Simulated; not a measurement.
**Taking charge from the 5p level of Te³⁺ in fractions**

What happens to E and to the 5p eigenvalue of Te³⁺ when a fraction of an electron is removed? The exact functional would give straight lines between whole numbers for a frontier level.

Method: scalar-relativistic Kohn-Sham, PBE, spin-unpolarised, spherical densities, finite nucleus. Code: a radial shooting solver on a logarithmic mesh, Libxc functionals.

### Step 1. Starting point

- element: tellurium (Z = 52)
- charge: +3
- electrons: 49
- configuration: [Kr] 4d10 5s2 5p1
- nuclear rms radius: 4.7423 fm

The outer shells:

Te³⁺
```
[Kr] core
4d [↑↓][↑↓][↑↓][↑↓][↑↓]
5s [↑↓]
5p [↑ ][  ][  ]
```

### Step 2. Start: [Kr] 4d10 5s2 5p1

The run's settings:

```text
Z 52
configuration [Kr] 4d10 5s2 5p1
relativity scalar-relativistic
functional pbe,pbe
spin unpolarised
nucleus finite rms 4.7423 fm
c 137.035999084
```

### Step 3. 0.125 electron removed from 5p

The run's settings:

```text
Z 52
configuration [Kr] 4d10 5s2 5p0.875
relativity scalar-relativistic
functional pbe,pbe
spin unpolarised
nucleus finite rms 4.7423 fm
c 137.035999084
```

### Step 4. 0.25 electron removed from 5p

The run's settings:

```text
Z 52
configuration [Kr] 4d10 5s2 5p0.75
relativity scalar-relativistic
functional pbe,pbe
spin unpolarised
nucleus finite rms 4.7423 fm
c 137.035999084
```

### Step 5. 0.375 electron removed from 5p

The run's settings:

```text
Z 52
configuration [Kr] 4d10 5s2 5p0.625
relativity scalar-relativistic
functional pbe,pbe
spin unpolarised
nucleus finite rms 4.7423 fm
c 137.035999084
```

### Step 6. 0.5 electron removed from 5p

The run's settings:

```text
Z 52
configuration [Kr] 4d10 5s2 5p0.5
relativity scalar-relativistic
functional pbe,pbe
spin unpolarised
nucleus finite rms 4.7423 fm
c 137.035999084
```

### Step 7. 0.625 electron removed from 5p

The run's settings:

```text
Z 52
configuration [Kr] 4d10 5s2 5p0.375
relativity scalar-relativistic
functional pbe,pbe
spin unpolarised
nucleus finite rms 4.7423 fm
c 137.035999084
```

### Step 8. 0.75 electron removed from 5p

The run's settings:

```text
Z 52
configuration [Kr] 4d10 5s2 5p0.25
relativity scalar-relativistic
functional pbe,pbe
spin unpolarised
nucleus finite rms 4.7423 fm
c 137.035999084
```

### Step 9. 0.875 electron removed from 5p

The run's settings:

```text
Z 52
configuration [Kr] 4d10 5s2 5p0.125
relativity scalar-relativistic
functional pbe,pbe
spin unpolarised
nucleus finite rms 4.7423 fm
c 137.035999084
```

### Step 10. 1 electron removed from 5p

The run's settings:

```text
Z 52
configuration [Kr] 4d10 5s2 5p0
relativity scalar-relativistic
functional pbe,pbe
spin unpolarised
nucleus finite rms 4.7423 fm
c 137.035999084
```

What does the calculation give? Wanted: for each run, removed; E − E(0); eigenvalue; E minus straight line.

**Answer**, as computed:

```
removed (e)  E − E(0) (eV)  eigenvalue (eV)  E minus straight line (eV)
          0          0.000          -31.608                       0.000
      0.125          4.025          -32.811                      -0.535
       0.25          8.201          -34.024                      -0.920
      0.375         12.529          -35.244                      -1.153
        0.5         17.010          -36.473                      -1.232
      0.625         21.645          -37.709                      -1.158
       0.75         26.435          -38.954                      -0.928
      0.875         31.381          -40.206                      -0.543
          1         36.484          -41.466                       0.000
```

**Reading.** Removing the whole electron costs 36.484 eV, against 31.608 eV from minus the starting eigenvalue. Slater's transition state, half an electron removed, gives 36.473 eV. The trapezoid integral of minus the eigenvalue gives 36.495 eV over the range, against 36.484 eV from the energies (Janak's theorem; approximate here, since the scalar-relativistic density holds large components alone). The eigenvalue moves by 9.86 eV per electron. E bends below the straight line by 1.23 eV at 0.5 electron removed: the delocalisation error of the functional. NIST lists 37.416 eV (measured) for the ionisation energy of Te³⁺.

**Sources of the measured values.**

From NIST: ionisation energy of Te³⁺ 37.4155 eV.

Timing: 9 timed runs behind this needed 0.16 s of wall time each, on one thread (processor not recorded).
